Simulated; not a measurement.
# C₂H₇InO: one molecule under many settings

Aim: run C₂H₇InO under a spread of inputs, and see what each costs and gives.

Program: an electronic-structure code, Gaussian basis. Level of theory: the settings change from run to run. These are calculated values, not measurements.

## 1. The relaxed structure

An earlier PBE0-D4 in a triple-zeta def2 set relaxation fixed the geometry. In takes a core potential in def2 sets; no spin-orbit term is included.

SMILES `C[O][InH][CH3]`, 11 atoms, charge 0, spin multiplicity 1.

Atoms are counted from 1 here; the program's logs count them from 0.

Bond lengths: C1–O2 1.395 Å, C1–H5 1.102 Å, C1–H6 1.099 Å, C1–H7 1.099 Å, O2–In3 1.996 Å, In3–C4 2.141 Å, In3–H8 1.707 Å, C4–H9 1.089 Å, C4–H10 1.091 Å, C4–H11 1.091 Å. Angles: O2–C1–H5 114.0°, O2–C1–H6 110.6°, O2–C1–H7 110.6°, H5–C1–H6 107.1°, H5–C1–H7 107.1°, H6–C1–H7 107.3°, C1–O2–In3 123.9°, O2–In3–C4 112.6°, O2–In3–H8 110.0°, C4–In3–H8 137.4°, In3–C4–H9 111.3°, In3–C4–H10 109.5°, In3–C4–H11 109.5°, H9–C4–H10 109.1°, H9–C4–H11 109.1°, H10–C4–H11 108.2°.

## 2. revPBE/def2-TZVPD

This run has density fitting with def2-universal-jkfit, high accuracy.

in.yaml

```yaml
crystal:
  periodic: [false, false, false]
  atoms:
    - {symbol: C, position_ang: [-0.586850, 1.768142, 0.411640]}
    - {symbol: O, position_ang: [-0.289352, 1.342097, -0.883216]}
    - {symbol: In, position_ang: [0.326437, -0.502272, -1.336082]}
    - {symbol: C, position_ang: [0.481217, -1.763790, 0.386631]}
    - {symbol: H, position_ang: [-0.454428, 0.989997, 1.180084]}
    - {symbol: H, position_ang: [0.052719, 2.614650, 0.696438]}
    - {symbol: H, position_ang: [-1.628646, 2.110632, 0.475832]}
    - {symbol: H, position_ang: [0.585707, -0.633500, -3.017950]}
    - {symbol: H, position_ang: [0.825602, -2.761576, 0.117472]}
    - {symbol: H, position_ang: [1.181421, -1.323614, 1.098491]}
    - {symbol: H, position_ang: [-0.493827, -1.840756, 0.870660]}
basis:
  gaussian: {orbitals: def2-TZVPD, fitting: {mean_field: def2-universal-jkfit}}
hamiltonian: {xc: {name: revPBE}}
accuracy: high
```

The run is started by

```console
> dft run in.yaml --threads 4 --pin off --events-out ev --progress --plain --max-ram 10444MiB
```

What it wrote:

```text
Functional definition: revPBE
  name "revPBE"
  cite "Zhang & Yang, Phys. Rev. Lett. 80, 890 (1998) doi:10.1103/PhysRevLett.80.890"
  cite "Perdew, Burke & Ernzerhof, Phys. Rev. Lett. 77, 3865 (1996) doi:10.1103/PhysRevLett.77.3865"
  parameter kappa = 1.245
  parameter beta = 0.06672455060314922
  exchange = pbe_x(kappa = kappa, mu = beta*pi^2/3)
  correlation = pbe_c(beta = beta)
571 factors; integrals over basis functions are off by at most 8.8e-1 eV
mean field evaluation 1: about -9391.5248 eV, gradient 9.4e1 eV
mean field evaluation 2: about -9216.8880 eV, gradient 2.3e2 eV
mean field evaluation 4: about -9409.9667 eV, gradient 1.4e1 eV
mean field evaluation 8: about -9410.5794 eV, gradient 1.7e-1 eV
mean field evaluation 16: about -9410.5850 eV, gradient 7.2e-5 eV
mean field -9410.58496716 eV, -345.8326188195 hartree, gradient 6.6e-8 eV, S^2 0.000000; 0 other end points of the search recorded, 0 dependent functions left out
reference -9410.58497420 eV, -345.8326190783 hartree; 24, 24 occupied and 209, 209 virtual orbitals, 571 factors
Total energy: -9410.58497420 eV, -345.8326190783 hartree
```

Run time: 4.3 s. Hardware: 4 threads of Arm Neoverse V2, shared host; peak memory 0.34 GiB.

## 3. BLYP/x2c-TZVPPall

Set apart from the defaults: multiplicity 3, restricted open-shell orbitals, atoms shaken by 0.03 Å.

in.yaml

```yaml
crystal:
  periodic: [false, false, false]
  atoms:
    - {symbol: C, position_ang: [-0.609030, 1.791717, 0.421444]}
    - {symbol: O, position_ang: [-0.279044, 1.312848, -0.839090]}
    - {symbol: In, position_ang: [0.310868, -0.509050, -1.337828]}
    - {symbol: C, position_ang: [0.518567, -1.761058, 0.353763]}
    - {symbol: H, position_ang: [-0.433514, 0.996673, 1.194845]}
    - {symbol: H, position_ang: [0.017858, 2.617448, 0.771914]}
    - {symbol: H, position_ang: [-1.625084, 2.110901, 0.508773]}
    - {symbol: H, position_ang: [0.558338, -0.627173, -3.006902]}
    - {symbol: H, position_ang: [0.798154, -2.736185, 0.108979]}
    - {symbol: H, position_ang: [1.113271, -1.334286, 1.146448]}
    - {symbol: H, position_ang: [-0.488691, -1.865669, 0.815572]}
basis:
  gaussian: {orbitals: x2c-TZVPPall}
magnetization: {spin_polarized: false, initial_magnetization: 2}
hamiltonian: {xc: {name: BLYP}}
output: {forces: true}
```

The command is unchanged.

What it wrote (excerpt; [...] marks lines left out):

```text
Functional definition: BLYP
  name "BLYP"
  cite "Becke, Phys. Rev. A 38, 3098 (1988) doi:10.1103/PhysRevA.38.3098"
  cite "Lee, Yang & Parr, Phys. Rev. B 37, 785 (1988) doi:10.1103/PhysRevB.37.785"
[...]
1477 factors; their error is unknown
[...]
mean field -164269.53340767 eV, -6036.7940068429 hartree, gradient 2.7e-6 eV, S^2 2.000000; 10 other end points of the search recorded, 0 dependent functions left out
[...]
reference -164269.53380770 eV, -6036.7940215437 hartree; 39, 37 occupied and 212, 214 virtual orbitals, 1477 factors
Total energy: -164269.53380770 eV, -6036.7940215437 hartree
Relativity: scalar
Atom 0 at    -0.609030     1.791717     0.421444 Å, force     0.714440    -0.017627     0.555860 eV/Å
Atom 1 at    -0.279044     1.312848    -0.839090 Å, force    -0.500781     1.590673     1.449330 eV/Å
Atom 2 at     0.310868    -0.509050    -1.337828 Å, force     0.283563    -1.391490    -2.452731 eV/Å
Atom 3 at     0.518567    -1.761058     0.353763 Å, force    -1.728925     0.280724     2.777239 eV/Å
Atom 4 at    -0.433514     0.996673     1.194845 Å, force    -0.182585     0.194243    -0.299593 eV/Å
Atom 5 at     0.017858     2.617448     0.771914 Å, force     0.448448     0.261701    -0.192107 eV/Å
Atom 6 at    -1.625084     2.110901     0.508773 Å, force    -1.163202     0.081703    -0.079975 eV/Å
Atom 7 at     0.558338    -0.627173    -3.006902 Å, force     0.279116    -0.150965    -0.286223 eV/Å
Atom 8 at     0.798154    -2.736185     0.108979 Å, force     0.905110    -1.470147    -0.920510 eV/Å
Atom 9 at     1.113271    -1.334286     1.146448 Å, force     0.801983     0.352668    -0.002659 eV/Å
Atom 10 at    -0.488691    -1.865669     0.815572 Å, force     0.142834     0.268518    -0.548631 eV/Å
Dipole moment:    -0.057234     0.059834     0.802472 e Å
```

Run time: 28 s. Hardware: 4 threads of Arm Neoverse V2, shared host; peak memory 0.89 GiB.

Largest force 3.283 eV/Å, dipole 3.87 D.

## 4. SPW92/def2-TZVP

Options: atoms shaken by 0.03 Å.

in.yaml

```yaml
crystal:
  periodic: [false, false, false]
  atoms:
    - {symbol: C, position_ang: [-0.540646, 1.765794, 0.432904]}
    - {symbol: O, position_ang: [-0.331528, 1.367283, -0.854649]}
    - {symbol: In, position_ang: [0.351620, -0.504688, -1.325999]}
    - {symbol: C, position_ang: [0.467469, -1.773562, 0.387921]}
    - {symbol: H, position_ang: [-0.440070, 0.975823, 1.222363]}
    - {symbol: H, position_ang: [0.047365, 2.633133, 0.696741]}
    - {symbol: H, position_ang: [-1.689473, 2.078001, 0.511436]}
    - {symbol: H, position_ang: [0.594979, -0.579969, -2.993982]}
    - {symbol: H, position_ang: [0.833235, -2.755331, 0.077727]}
    - {symbol: H, position_ang: [1.147942, -1.344085, 1.092761]}
    - {symbol: H, position_ang: [-0.517820, -1.842949, 0.855094]}
basis:
  gaussian: {orbitals: def2-TZVP}
hamiltonian: {xc: {name: SPW92}}
```

Launched as before.

What it wrote:

```text
Functional definition: SPW92
  name "SPW92"
  cite "Dirac, Proc. Camb. Phil. Soc. 26, 376 (1930) doi:10.1017/S0305004100016108"
  cite "Slater, Phys. Rev. 81, 385 (1951) doi:10.1103/PhysRev.81.385"
  cite "Perdew & Wang, Phys. Rev. B 45, 13244 (1992) doi:10.1103/PhysRevB.45.13244"
  exchange = slater_x
  correlation = pw_c
1207 factors; their error is unknown
mean field evaluation 1: about -9344.6565 eV, gradient 9.9e1 eV
mean field evaluation 2: about -9191.2923 eV, gradient 2.4e2 eV
mean field evaluation 4: about -9364.9249 eV, gradient 2.2e1 eV
mean field evaluation 8: about -9365.9084 eV, gradient 3.8e-1 eV
mean field evaluation 16: about -9365.8871 eV, gradient 1.0e-3 eV
mean field -9365.88711700 eV, -344.1900031235 hartree, gradient 6.5e-5 eV, S^2 0.000000; 0 other end points of the search recorded, 0 dependent functions left out
reference -9365.88717362 eV, -344.1900052041 hartree; 24, 24 occupied and 161, 161 virtual orbitals, 1207 factors
Total energy: -9365.88717362 eV, -344.1900052041 hartree
```

Run time: 0.9 s. Hardware: 4 threads of Arm Neoverse V2, shared host.

## 5. B2GP-PLYP/ANO-RCC-VTZP

Options: multiplicity 3.

in.yaml

```yaml
crystal:
  periodic: [false, false, false]
  atoms:
    - {symbol: C, position_ang: [-0.586850, 1.768142, 0.411640]}
    - {symbol: O, position_ang: [-0.289352, 1.342097, -0.883216]}
    - {symbol: In, position_ang: [0.326437, -0.502272, -1.336082]}
    - {symbol: C, position_ang: [0.481217, -1.763790, 0.386631]}
    - {symbol: H, position_ang: [-0.454428, 0.989997, 1.180084]}
    - {symbol: H, position_ang: [0.052719, 2.614650, 0.696438]}
    - {symbol: H, position_ang: [-1.628646, 2.110632, 0.475832]}
    - {symbol: H, position_ang: [0.585707, -0.633500, -3.017950]}
    - {symbol: H, position_ang: [0.825602, -2.761576, 0.117472]}
    - {symbol: H, position_ang: [1.181421, -1.323614, 1.098491]}
    - {symbol: H, position_ang: [-0.493827, -1.840756, 0.870660]}
basis:
  gaussian: {orbitals: ANO-RCC-VTZP}
magnetization: {spin_polarized: true, initial_magnetization: 2}
hamiltonian: {xc: {name: B2GP-PLYP}}
output: {forces: true}
```

Same command.

What it wrote (excerpt; [...] marks lines left out):

```text
Functional definition: B2GP-PLYP
  name "B2GP-PLYP"
  cite "Karton, Tarnopolsky, Lamère, Schatz & Martin, J. Phys. Chem. A 112, 12868 (2008) doi:10.1021/jp801805p"
  cite "Becke, Phys. Rev. A 38, 3098 (1988) doi:10.1103/PhysRevA.38.3098"
  cite "Lee, Yang & Parr, Phys. Rev. B 37, 785 (1988) doi:10.1103/PhysRevB.37.785"
[...]
1634 factors; integrals over basis functions are off by at most 1.2e-3 eV
[...]
mean field -164224.75981904 eV, -6035.1486078093 hartree, gradient 2.3e-6 eV, S^2 2.019603; 6 other end points of the search recorded, 0 dependent functions left out
21 core orbitals not correlated: weight in the atoms' cores, before any rotation towards them, 1.000 or more for the frozen orbitals, at most 0.000 for the correlated occupied ones
reference -164224.75998948 eV, -6035.1486140730 hartree; 18, 16 occupied and 217, 219 virtual orbitals, 1634 factors
[...]
Atom 1 at    -0.289352     1.342097    -0.883216 Å, force    -1.474091     4.088846     1.841062 eV/Å
Atom 2 at     0.326437    -0.502272    -1.336082 Å, force     1.508229    -4.221453    -1.740988 eV/Å
Atom 3 at     0.481217    -1.763790     0.386631 Å, force    -0.229064     0.390932     0.763258 eV/Å
Atom 4 at    -0.454428     0.989997     1.180084 Å, force     0.055824     0.062309    -0.556754 eV/Å
Atom 5 at     0.052719     2.614650     0.696438 Å, force    -0.102294     0.059923    -0.525397 eV/Å
Atom 6 at    -1.628646     2.110632     0.475832 Å, force     0.176423     0.144263    -0.488235 eV/Å
Atom 7 at     0.585707    -0.633500    -3.017950 Å, force    -0.134153     0.328290     0.254716 eV/Å
Atom 8 at     0.825602    -2.761576     0.117472 Å, force    -0.051079     0.237892    -0.147580 eV/Å
Atom 9 at     1.181421    -1.323614     1.098491 Å, force    -0.059069    -0.235884    -0.073099 eV/Å
Atom 10 at    -0.493827    -1.840756     0.870660 Å, force     0.198136    -0.154821    -0.039426 eV/Å
Dipole moment:    -0.365170     0.842897     0.838554 e Å
```

Wall time 2.5 min (4 threads of Arm Neoverse V2, shared host); peak memory 1.7 GiB.

Largest force 4.809 eV/Å, dipole 5.97 D, ⟨S²⟩ 2.020.

(Continued in part 2 of 2.)
